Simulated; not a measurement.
# Al3Cu2: energy landscapes, part 3 of 3

Aim: for Al3Cu2, disturb the structure and relax it again and break the symmetry and see whether a relaxation comes back.

DFT PBEsol, scalar-relativistic, plane waves, PAW. The steps go on from the part before.

### 7 Single point of the disturbed structure

input.yaml

```yaml
crystal:
  lattice:
    - [4.0985856042, 0.0, 0.0]
    - [-2.0492928021, 3.5494792528, 0.0]
    - [0.0, 0.0, 4.982100841]
  atoms:
    - { symbol: Al, position: [-0.0002968566, -0.0024405359, 0.0014836211] }
    - { symbol: Al, position: [0.3345207599, 0.6764288101, 0.3455715037] }
    - { symbol: Al, position: [0.66636981, 0.3308927975, 0.6499776328] }
    - { symbol: Cu, position: [0.3330364767, 0.6642261308, 0.8437736158] }
    - { symbol: Cu, position: [0.66636981, 0.3308927975, 0.1591936264] }
basis:
  ecutwfc: 420
kpoints:
  mp_grid: { grid: [12, 12, 8] }
hamiltonian:
  xc: pbesol
scf:
  occupations: { method: gaussian, width: 0.15 }
output:
  forces: true
  stress: true
  eigenvalues: true
```

On the command line:

```
> dft run input.yaml --threads 2 --pin off --max-ram 5120MiB --backend cpu --events-out ev --progress --plain --runs-dir out
```

The log of the run, shortened:

```text
Warning: RAYON_NUM_THREADS=2 ignored (pool sized by the plan → 2); use --threads N
[...]
Pseudopotentials: kind: paw
Pseudopotential: Al, paw, valence charge 3, recommended cutoff 420 eV (normal), Al.paw
Pseudopotential: Cu, paw, valence charge 19, recommended cutoff 420 eV (normal), Cu.paw
Functional definition: PBEsol
[...]
Crystal: 5 atoms, lattice volume = 72.479 Å³
[...]
  atom   2  Al     0.08548869    -0.22205319     0.35717432
  atom   3  Al    -0.02674968     0.07226846    -0.06466685
  atom   4  Cu     0.00838294    -0.01863400    -0.20117322
  atom   5  Cu    -0.04667788     0.12665572    -0.04210386
[...]
--- Stress (GPa, compression-positive) ---
       -0.246676       0.136123       0.040751
        0.136123       0.499985      -0.086520
        0.040751      -0.086520       0.163048
  P = ⅓ Tr σ = 0.1388 GPa (1.388 kbar)
--- Band table (eV; the first three rows and the last of 580) ---
[...]
```

Wall time 19 s (2 threads of AMD EPYC 9R45 (Zen 5), shared host); peak memory 1.1 GiB.

### 8 Relaxing from there

Edit input.yaml of step 7 so:

```diff
@@ -23 +23,6 @@
   eigenvalues: true
+relax:
+  adjacent_minimum: "off"
+  f_tol: 0.01
+  max_steps: 80
+  cell: { stress_tol: 0.1 }
```

On the command line:

```
> dft run input.yaml --threads 2 --pin off --max-ram 5120MiB --backend cpu --events-out ev --progress --plain --runs-dir out
```

The log of the run:

```text
Warning: RAYON_NUM_THREADS=2 ignored (pool sized by the plan → 2); use --threads N
[... 7 set-up lines as earlier in the session ...]
Crystal: 5 atoms, lattice volume = 72.479 Å³
Basis set: ecut = 420 eV, 1397 PW (Γ), exchange–correlation on 60×60×72 points (8 copies of the dense FFT grid, shifted against one another)
Bands: 29, of which v1, the nominal top of the filled ones, is band 24 counted from 1 (23 counted from 0)
[... 1 set-up line as earlier in the session ...]
Space group: P1 (ITA 1), of the structure as read, at distance tolerance 4.2e-5 Å
k-points: 580 of 1152 (time reversal used)
[... 10 set-up lines as earlier in the session ...]
SCF iter   1: F=—  HF=-14752.045894 eV  |F-HF|=—  |Δ(HF+E_count)|=         —  Δρ=1.16e-2  dr2=6.00e-2  ethr=1.77e-3  ⟨swp⟩=6.1  Hψ=74262  notcnv=0
preconditioner: auto → Kerker (q_TF=auto, 2.538 Å⁻¹)  [metal: Δε(μ)=0.006 eV  Ē_g=7.563 eV  σ=0.150 eV  W_gap=0.02  n_scr=22 (ndim 8)  ℏωp=24.3 eV  f_vac=0.001  D(μ)=1.29/eV (n_scr^D=8)]
SCF iter   2: F=—  HF=-14752.035311 eV  |F-HF|=—  |Δ(HF+E_count)|=   1.06e-2  Δρ=1.56e-3  dr2=3.02e-3  ethr=1.28e-4  ⟨swp⟩=2.0  Hψ=29645  notcnv=0  defer=13
SCF iter   3: F=—  HF=-14752.034441 eV  |F-HF|=—  |Δ(HF+E_count)|=   8.69e-4  Δρ=1.55e-3  dr2=2.63e-3  ethr=6.44e-6  ⟨swp⟩=2.0  Hψ=22087  notcnv=0  defer=13
SCF iter   4: F=—  HF=-14752.033949 eV  |F-HF|=—  |Δ(HF+E_count)|=   4.92e-4  Δρ=6.40e-4  dr2=6.05e-4  ethr=5.59e-6  ⟨swp⟩=1.0  Hψ=16335  notcnv=0  defer=13
SCF iter   5: F=—  HF=-14752.033819 eV  |F-HF|=—  |Δ(HF+E_count)|=   1.30e-4  Δρ=1.64e-4  dr2=4.03e-5  ethr=1.29e-6  ⟨swp⟩=2.0  Hψ=19511  notcnv=0  defer=13
SCF iter   6: F=—  HF=-14752.033798 eV  |F-HF|=—  |Δ(HF+E_count)|=   2.11e-5  Δρ=5.75e-5  dr2=2.84e-6  ethr=8.58e-8  ⟨swp⟩=2.4  Hψ=24427  notcnv=0  defer=13
SCF iter   7: F=—  HF=-14752.033798 eV  |F-HF|=—  |Δ(HF+E_count)|=   2.90e-8  Δρ=6.84e-5  dr2=2.05e-6  ethr=6.05e-9  ⟨swp⟩=2.0  Hψ=28841  notcnv=0  defer=13
SCF iter   8: F=-14752.033797 eV  HF=-14752.033797 eV  |F-HF|=1.28e-8  |Δ(HF+E_count)|=   4.64e-7  Δρ=8.46e-6  dr2=4.19e-8  ethr=2.13e-10  ⟨swp⟩=6.4  Hψ=79253  notcnv=0
SCF 1 converged in 8 iterations: F = -14752.033797 eV  dr2 = 4.19e-8
relax step   1: F+E_penalty+E_count = -14752.03379745 eV  Δ(F+E_penalty+E_count) = +0.000e0 eV  max|allowed force component| = 3.572e-1 eV/Å  Δτ_max = 0.0000 Å  P = +0.139 GPa  Ω = 72.479 Å³  (8 SCF iters, dr2 threshold 1.00e-7 eV, accepted)
Crystal: 5 atoms, lattice volume = 72.442 Å³
Basis set: ecut = 420 eV, 1395 PW (Γ), exchange–correlation on 60×60×72 points (8 copies of the dense FFT grid, shifted against one another)
[... 2 set-up lines as earlier in the session ...]
iter 1 solved again at ethr=2.95e-6 eV; its pass at ethr=3.10e-3 eV (dr2=1.39e-3 eV) is discarded
SCF iter   1: F=—  HF=-14752.043500 eV  |F-HF|=—  |Δ(HF+E_count)|=         —  Δρ=1.13e-3  dr2=1.46e-3  ethr=2.95e-6  ⟨swp⟩=2.9  Hψ=83006  notcnv=0
preconditioner: auto → Kerker (q_TF=auto, 2.538 Å⁻¹)  [metal: Δε(μ)=0.004 eV  Ē_g=7.628 eV  σ=0.150 eV  W_gap=0.02  n_scr=22 (ndim 8)  ℏωp=24.3 eV  f_vac=0.000  D(μ)=1.33/eV (n_scr^D=8)]
SCF iter   2: F=—  HF=-14752.043235 eV  |F-HF|=—  |Δ(HF+E_count)|=   2.65e-4  Δρ=6.69e-4  dr2=6.16e-4  ethr=2.95e-6  ⟨swp⟩=1.0  Hψ=16821  notcnv=0
SCF iter   3: F=—  HF=-14752.043060 eV  |F-HF|=—  |Δ(HF+E_count)|=   1.75e-4  Δρ=3.50e-4  dr2=6.63e-5  ethr=1.31e-6  ⟨swp⟩=2.0  Hψ=24752  notcnv=0
SCF iter   4: F=—  HF=-14752.043033 eV  |F-HF|=—  |Δ(HF+E_count)|=   2.68e-5  Δρ=8.81e-5  dr2=7.74e-6  ethr=1.41e-7  ⟨swp⟩=2.0  Hψ=24433  notcnv=0
iter 5 did not close the SCF: its close was put off for the readings that it lacked (scf_convergence_deferred on its scf_iter line)
SCF iter   5: F=-14752.043031 eV  HF=-14752.043032 eV  |F-HF|=3.39e-7  |Δ(HF+E_count)|=   1.76e-6  Δρ=1.87e-5  dr2=3.74e-7  ethr=1.65e-8  ⟨swp⟩=2.3  Hψ=23957  notcnv=0
SCF iter   6: F=-14752.043031 eV  HF=-14752.043031 eV  |F-HF|=2.37e-8  |Δ(HF+E_count)|=   8.54e-8  Δρ=5.38e-6  dr2=3.42e-8  ethr=7.97e-10  ⟨swp⟩=2.4  Hψ=59735  notcnv=0
SCF 2 converged in 6 iterations: F = -14752.043031 eV  dr2 = 3.42e-8
relax step   2: F+E_penalty+E_count = -14752.04303146 eV  Δ(F+E_penalty+E_count) = -9.234e-3 eV  max|allowed force component| = 1.544e-1 eV/Å  Δτ_max = 0.0257 Å  P = +0.100 GPa  Ω = 72.442 Å³  energy of the carried Pulay correction = +1.547e-5 eV  (6 SCF iters, dr2 threshold 5.00e-7 eV, accepted)
Crystal: 5 atoms, lattice volume = 72.517 Å³
iter 1 solved again at ethr=2.87e-6 eV; its pass at ethr=3.10e-3 eV (dr2=1.35e-3 eV) is discarded
SCF iter   1: F=—  HF=-14752.046371 eV  |F-HF|=—  |Δ(HF+E_count)|=         —  Δρ=1.57e-3  dr2=1.39e-3  ethr=2.87e-6  ⟨swp⟩=3.0  Hψ=83790  notcnv=0
preconditioner: auto → Kerker (q_TF=auto, 2.538 Å⁻¹)  [metal: Δε(μ)=0.017 eV  Ē_g=7.622 eV  σ=0.150 eV  W_gap=0.06  n_scr=22 (ndim 8)  ℏωp=24.3 eV  f_vac=0.000  D(μ)=1.33/eV (n_scr^D=8)]
SCF iter   2: F=—  HF=-14752.046015 eV  |F-HF|=—  |Δ(HF+E_count)|=   3.56e-4  Δρ=8.63e-4  dr2=5.28e-4  ethr=2.87e-6  ⟨swp⟩=1.0  Hψ=16820  notcnv=0
SCF iter   3: F=—  HF=-14752.045846 eV  |F-HF|=—  |Δ(HF+E_count)|=   1.69e-4  Δρ=4.16e-4  dr2=9.02e-5  ethr=1.12e-6  ⟨swp⟩=2.1  Hψ=24812  notcnv=0
SCF iter   4: F=—  HF=-14752.045809 eV  |F-HF|=—  |Δ(HF+E_count)|=   3.67e-5  Δρ=1.05e-4  dr2=1.20e-5  ethr=1.92e-7  ⟨swp⟩=2.1  Hψ=25075  notcnv=0
SCF iter   5: F=—  HF=-14752.045806 eV  |F-HF|=—  |Δ(HF+E_count)|=   3.28e-6  Δρ=2.48e-5  dr2=5.44e-7  ethr=2.55e-8  ⟨swp⟩=2.2  Hψ=24972  notcnv=0
SCF iter   6: F=-14752.045806 eV  HF=-14752.045806 eV  |F-HF|=2.13e-8  |Δ(HF+E_count)|=   1.06e-7  Δρ=5.04e-6  dr2=3.42e-8  ethr=1.06e-9  ⟨swp⟩=5.0  Hψ=65976  notcnv=0
SCF 3 converged in 6 iterations: F = -14752.045806 eV  dr2 = 3.42e-8
relax step   3: F+E_penalty+E_count = -14752.04580600 eV  Δ(F+E_penalty+E_count) = -2.775e-3 eV  max|allowed force component| = 2.252e-3 eV/Å  Δτ_max = 0.0214 Å  P = -0.051 GPa  Ω = 72.517 Å³  energy of the carried Pulay correction = -1.622e-5 eV  (6 SCF iters, dr2 threshold 5.00e-7 eV, accepted)
Crystal: 5 atoms, lattice volume = 72.476 Å³
iter 1 solved again at ethr=8.20e-8 eV; its pass at ethr=3.10e-3 eV (dr2=3.85e-5 eV) is discarded
SCF iter   1: F=—  HF=-14752.045876 eV  |F-HF|=—  |Δ(HF+E_count)|=         —  Δρ=2.78e-4  dr2=3.95e-5  ethr=8.20e-8  ⟨swp⟩=2.2  Hψ=79802  notcnv=0
preconditioner: auto → Kerker (q_TF=auto, 2.538 Å⁻¹)  [metal: Δε(μ)=0.025 eV  Ē_g=7.622 eV  σ=0.150 eV  W_gap=0.09  n_scr=22 (ndim 8)  ℏωp=24.3 eV  f_vac=0.000  D(μ)=1.32/eV (n_scr^D=8)]
SCF iter   2: F=—  HF=-14752.045861 eV  |F-HF|=—  |Δ(HF+E_count)|=   1.41e-5  Δρ=9.24e-5  dr2=4.23e-6  ethr=8.20e-8  ⟨swp⟩=2.1  Hψ=22107  notcnv=0
SCF iter   3: F=—  HF=-14752.045860 eV  |F-HF|=—  |Δ(HF+E_count)|=   1.87e-6  Δρ=5.93e-5  dr2=2.22e-6  ethr=8.99e-9  ⟨swp⟩=2.1  Hψ=25493  notcnv=0
SCF iter   4: F=—  HF=-14752.045859 eV  |F-HF|=—  |Δ(HF+E_count)|=   4.70e-7  Δρ=1.20e-5  dr2=6.78e-8  ethr=4.72e-9  ⟨swp⟩=2.6  Hψ=29545  notcnv=0
iter 5 did not close the SCF: its close was put off for the readings that it lacked (scf_convergence_deferred on its scf_iter line)
SCF iter   5: F=-14752.045859 eV  HF=-14752.045859 eV  |F-HF|=2.66e-10  |Δ(HF+E_count)|=   1.10e-8  Δρ=1.59e-6  dr2=1.94e-9  ethr=1.44e-10  ⟨swp⟩=2.5  Hψ=28101  notcnv=0
SCF iter   6: F=-14752.045859 eV  HF=-14752.045859 eV  |F-HF|=2.15e-10  |Δ(HF+E_count)|=   1.38e-9  Δρ=5.32e-7  dr2=3.40e-10  ethr=4.14e-12  ⟨swp⟩=1.8  Hψ=46831  notcnv=0
SCF 4 converged in 6 iterations: F = -14752.045859 eV  dr2 = 3.40e-10
relax step   4: F+E_penalty+E_count = -14752.04585908 eV  Δ(F+E_penalty+E_count) = -5.309e-5 eV  max|allowed force component| = 2.355e-4 eV/Å  Δτ_max = 0.0012 Å  P = +0.013 GPa  Ω = 72.476 Å³  energy of the carried Pulay correction = +1.143e-6 eV  (6 SCF iters, dr2 threshold 6.40e-8 eV, accepted)
Initial wavefunctions: pseudopotential atomic-orbital guess (no wavefunctions were taken with the density)
iter 1 solved again at ethr=1.06e-7 eV; its pass at ethr=3.10e-3 eV (dr2=5.01e-5 eV) is discarded
SCF iter   1: F=—  HF=-14752.045866 eV  |F-HF|=—  |Δ(HF+E_count)|=         —  Δρ=1.24e-6  dr2=1.04e-9  ethr=1.06e-7  ⟨swp⟩=3.0  Hψ=117692  notcnv=0
eigensolver tolerance schedule: the retry pair's looser diagonalisation over-reported the residual by 48315.56 of it (diagonalisation noise at an unbounded share of the residual, at the tolerance the schedule requests for it); recorded, not acted on — ethr = c·dr2/N_el stays at c = 1.0e-1
preconditioner: auto → Kerker (q_TF=auto, 2.538 Å⁻¹)  [metal: Δε(μ)=0.025 eV  Ē_g=7.624 eV  σ=0.150 eV  W_gap=0.09  n_scr=22 (ndim 8)  ℏωp=24.3 eV  f_vac=0.000  D(μ)=1.32/eV (n_scr^D=8)]
SCF iter   2: F=—  HF=-14752.045859 eV  |F-HF|=—  |Δ(HF+E_count)|=   6.95e-6  Δρ=6.39e-7  dr2=2.52e-10  ethr=2.20e-12  ⟨swp⟩=3.0  Hψ=39650  notcnv=0
iter 3 did not close the SCF: its close was put off for the readings that it lacked (scf_convergence_deferred on its scf_iter line)
SCF iter   3: F=-14752.045859 eV  HF=-14752.045859 eV  |F-HF|=4.73e-11  |Δ(HF+E_count)|=  3.64e-12  Δρ=3.87e-7  dr2=1.10e-10  ethr=1.00e-12  ⟨swp⟩=1.0  Hψ=16820  notcnv=0
iter 4 did not close the SCF: its close was put off for the readings that it lacked (scf_convergence_deferred on its scf_iter line)
SCF iter   4: F=-14752.045859 eV  HF=-14752.045859 eV  |F-HF|=1.82e-12  |Δ(HF+E_count)|=  1.46e-11  Δρ=7.90e-8  dr2=3.85e-12  ethr=1.00e-12  ⟨swp⟩=1.0  Hψ=16820  notcnv=0
iter 5 did not close the SCF: its close was put off for the readings that it lacked (scf_convergence_deferred on its scf_iter line)
SCF iter   5: F=-14752.045859 eV  HF=-14752.045859 eV  |F-HF|=1.82e-12  |Δ(HF+E_count)|=    0.00e0  Δρ=4.66e-8  dr2=1.26e-12  ethr=1.00e-12  ⟨swp⟩=1.0  Hψ=16820  notcnv=0
iter 6 did not close the SCF: its close was put off for the readings that it lacked (scf_convergence_deferred on its scf_iter line)
SCF iter   6: F=-14752.045859 eV  HF=-14752.045859 eV  |F-HF|=0.00e0  |Δ(HF+E_count)|=    0.00e0  Δρ=3.23e-8  dr2=5.01e-13  ethr=1.00e-12  ⟨swp⟩=1.0  Hψ=16820  notcnv=0
SCF iter   7: F=-14752.045859 eV  HF=-14752.045859 eV  |F-HF|=1.09e-11  |Δ(HF+E_count)|=  5.46e-12  Δρ=7.54e-9  dr2=3.63e-14  ethr=1.00e-12  ⟨swp⟩=1.1  Hψ=36159  notcnv=0
SCF 5 converged in 7 iterations: F = -14752.045859 eV  dr2 = 3.63e-14
relax step   5: F+E_penalty+E_count = -14752.04585896 eV  Δ(F+E_penalty+E_count) = +1.204e-7 eV  max|allowed force component| = 2.351e-4 eV/Å  Δτ_max = 0.0000 Å  P = +0.013 GPa  Ω = 72.476 Å³  stress off target by 2.68e-2 GPa  SCF on the basis re-selected at this cell (its energy is not comparable with the rows above)  (7 SCF iters)
basis re-selected at this cell: Δ(F+E_penalty+E_count) = +1.204e-7 eV, ΔP = -0.000 GPa vs the last step (what re-selecting the basis moved, of the pressure what is left beyond the Pulay correction that the steps carried, after the strain that the cell walked since its last selection, with what the two solves' SCF thresholds leave and, on support functions, any second-order correction that the steps lacked; it is no measure of the basis error at this ecutwfc). This SCF's stress stands 2.68e-2 GPa from its target on what of the cell is left free (relax.cell.stress_tol is 1.00e-1 GPa) and its largest allowed force component is 2.35e-4 eV/Å (relax.f_tol is 1.00e-2 eV/Å): within both
SCF converged after 7 iterations
Free energy (F): -14752.045859 eV
Harris-Foulkes:  -14752.045859 eV  (|F-HF|=1.09e-11)
Internal energy: -14752.030961 eV  (E = F + TS)
E sigma→0 (E₀):  -14752.038410 eV
Entropy (-TS):   -0.014898 eV (-2.980 meV/atom)
Fermi energy:    11.265077 eV
--- Per-component energies (eV) ---
  E_band       = -932.139063
  E_kinetic    = 672.048465
  E_local      = -11633.915854  (includes V_loc(G=0)·N_el)
  E_nonlocal   = 803.103159
  E_hartree    = 5221.500573
  E_xc         = -299.333664
  E_vxc        = -322.396547  (∫ρ·V_xc dr)
  E_paw        = -4608.245986  (= ΣΔE_a)
  E_vpaw       = -893.979928  (= ΣTr[D̂ρ^β])
  E_aug_tail   = 0.000504  (compensation charges beyond the density's cutoff)
  E_ewald      = -4907.657980
  E_core_change = 0.469821  (= ΣΔE_core)
  E_smearing   = -0.014898  (= −TS)
  E_closure    = -0.000000  (closes the sum)
  Σ components = -14752.045859   (vs F -14752.045859, Δ=0.00e0)
--- Forces (eV/Å), atoms counted from 1 ---
  atom   1  Al    -0.00002596     0.00008900    -0.00010340
  atom   2  Al     0.00007578    -0.00012757    -0.00017285
  atom   3  Al    -0.00008326     0.00020992     0.00023514
  atom   4  Cu    -0.00000316    -0.00006323    -0.00009194
  atom   5  Cu     0.00003659    -0.00010810     0.00013304
  max |Σ_I F_I| component: 2.43e-8 eV/Å
--- Stress (GPa, compression-positive) ---
        0.008526      -0.001366       0.000673
       -0.001366       0.002494      -0.001174
        0.000673      -0.001175       0.026689
  P = ⅓ Tr σ = 0.0126 GPa (0.126 kbar)
--- Band table (eV; the first three rows and the last of 580) ---
  k-point 0: bands = ["-102.7335", "-102.7321", "-60.2511", "-60.2452", "-60.2399", "-60.2399", "-60.2329", "-60.2328", "-0.0291", "4.8290", "5.3472", "5.9110", "5.9112", "6.2720", "6.2720", "6.7853", "6.7854", "7.1690", "7.1692", "7.6276", "7.6366", "11.0519", "11.0527", "12.6040", "12.6049", "13.7483", "14.1184", "16.5866", "16.5918"]
  k-point 1: bands = ["-102.7335", "-102.7321", "-60.2511", "-60.2452", "-60.2399", "-60.2399", "-60.2329", "-60.2328", "0.0598", "4.2516", "5.5755", "5.8981", "5.8982", "6.2639", "6.2639", "6.8065", "6.8065", "7.1297", "7.1688", "7.1690", "8.6606", "11.1533", "11.1541", "12.6540", "12.6550", "13.7701", "14.1715", "15.7546", "15.7560"]
  k-point 2: bands = ["-102.7335", "-102.7321", "-60.2511", "-60.2452", "-60.2399", "-60.2399", "-60.2329", "-60.2328", "0.3200", "3.3389", "5.7465", "5.8691", "5.8692", "6.2429", "6.2429", "6.8624", "6.8624", "6.9468", "7.1626", "7.1628", "10.1037", "11.4509", "11.4519", "12.7861", "12.7872", "13.8330", "14.3183", "14.7104", "14.7113"]
  k-point 579: bands = ["-102.7330", "-102.7326", "-60.2502", "-60.2487", "-60.2406", "-60.2368", "-60.2336", "-60.2323", "3.7049", "3.7929", "4.2349", "4.8989", "5.8953", "6.3589", "6.3985", "6.6073", "6.6292", "6.6497", "7.0014", "7.1019", "7.1686", "7.7778", "9.4854", "11.1030", "11.9982", "12.2082", "16.3725", "16.6028", "16.7709"]
--- Relaxed structure (4 steps of the walk, 4 accepted, 1 SCFs on fresh bases) ---
  F+E_penalty+E_count = -14752.04585896 eV   max|allowed force component| = 2.351e-4 eV/Å   (the final SCF, on the basis selected at the relaxed cell)
  cell:  # Å, volume = 72.4761 Å³
    - [4.09842902898649, 9.843246223070824e-5, -7.765697556117583e-5]
    - [-2.049129269480397, 3.5496505584956717, 0.00017031555459778944]
    - [-9.439717029610957e-5, 0.000184557164449924, 4.9817960963325145]
  atoms:
    - { symbol: Al, position: [-9.725755744503933e-8, -1.071958787911597e-6, 5.230699592212347e-6] }
    - { symbol: Al, position: [0.3333353088154179, 0.66670072577194, 0.3514681346573619] }
    - { symbol: Al, position: [0.6666628139859772, 0.3332948730044591, 0.6485295031355578] }
    - { symbol: Cu, position: [0.3333321623646699, 0.6666368660448942, 0.842332658883941] }
    - { symbol: Cu, position: [0.666669812091493, 0.33336860713749505, 0.15766447242354736] }
```

Run time: 94 s. Hardware: 2 threads of AMD EPYC 9R45 (Zen 5), shared host; peak memory 1.2 GiB.

The steps of the relaxation:

```
step  energy from step 1 (eV/cell)  largest force component (eV/Å)  pressure (GPa)  volume (Å³)
   1                        0.0000                          0.3572            0.14        72.48
   2                       -0.0092                          0.1544            0.10        72.44
   3                       -0.0120                          0.0023           -0.05        72.52
   4                       -0.0121                          0.0002            0.01        72.48
   5                       -0.0121                          0.0002            0.01        72.48
```

Step 1 is the start. Step 5 repeats the geometry before it on a plane-wave basis chosen anew for that cell, so its energy need not be comparable with the rows above.

|  | before | after | change |
| --- | --- | --- | --- |
| a (Å) | 4.099 | 4.098 | 0.0 % |
| b (Å) | 4.099 | 4.099 | 0.0 % |
| c (Å) | 4.982 | 4.982 | 0.0 % |
| volume (Å³/atom) | 14.50 | 14.50 | 0.0 % |
| shortest distance (Å) | 2.445 | 2.445 | 0.0 % |
| space group (0.01 Å) | P1 | P-3m1 | changed |

### 9 Outcome

This closing draws on all 3 parts. Changes of volume or cell count from the first structure of part 1.

| quantity | value |
| --- | --- |
| cost of the disturbance (test of stability by relaxation, step 3) | 2548.5 meV/atom |
| end of the relaxation, from the reference (test of stability by relaxation, step 3) | -0.0 meV/atom |
| final space group (test of stability by relaxation, step 3) | P-3m1 (tolerance 0.05 Å; reference P-3m1) |
| volume change (test of stability by relaxation, step 3) | +0.01 % |
| cost of the disturbance (symmetry broken, then relaxed, step 6) | 2.4 meV/atom |
| end of the relaxation, from the reference (symmetry broken, then relaxed, step 6) | -0.0 meV/atom |
| final space group (symmetry broken, then relaxed, step 6) | P-3m1 (tolerance 0.05 Å; reference P-3m1) |
| volume change (symmetry broken, then relaxed, step 6) | -0.00 % |

Test of stability by relaxation, step 3: it comes back to the reference (within 1.5 meV/atom), so the structure resists this disturbance. Symmetry broken, then relaxed, step 6: the relaxation returns to the undisturbed structure, within 1.5 meV/atom: a sign of a true local minimum against this disturbance. Where forces pass 15 eV/Å atoms stand far too close, the PAW spheres overlap strongly and those numbers are rough.
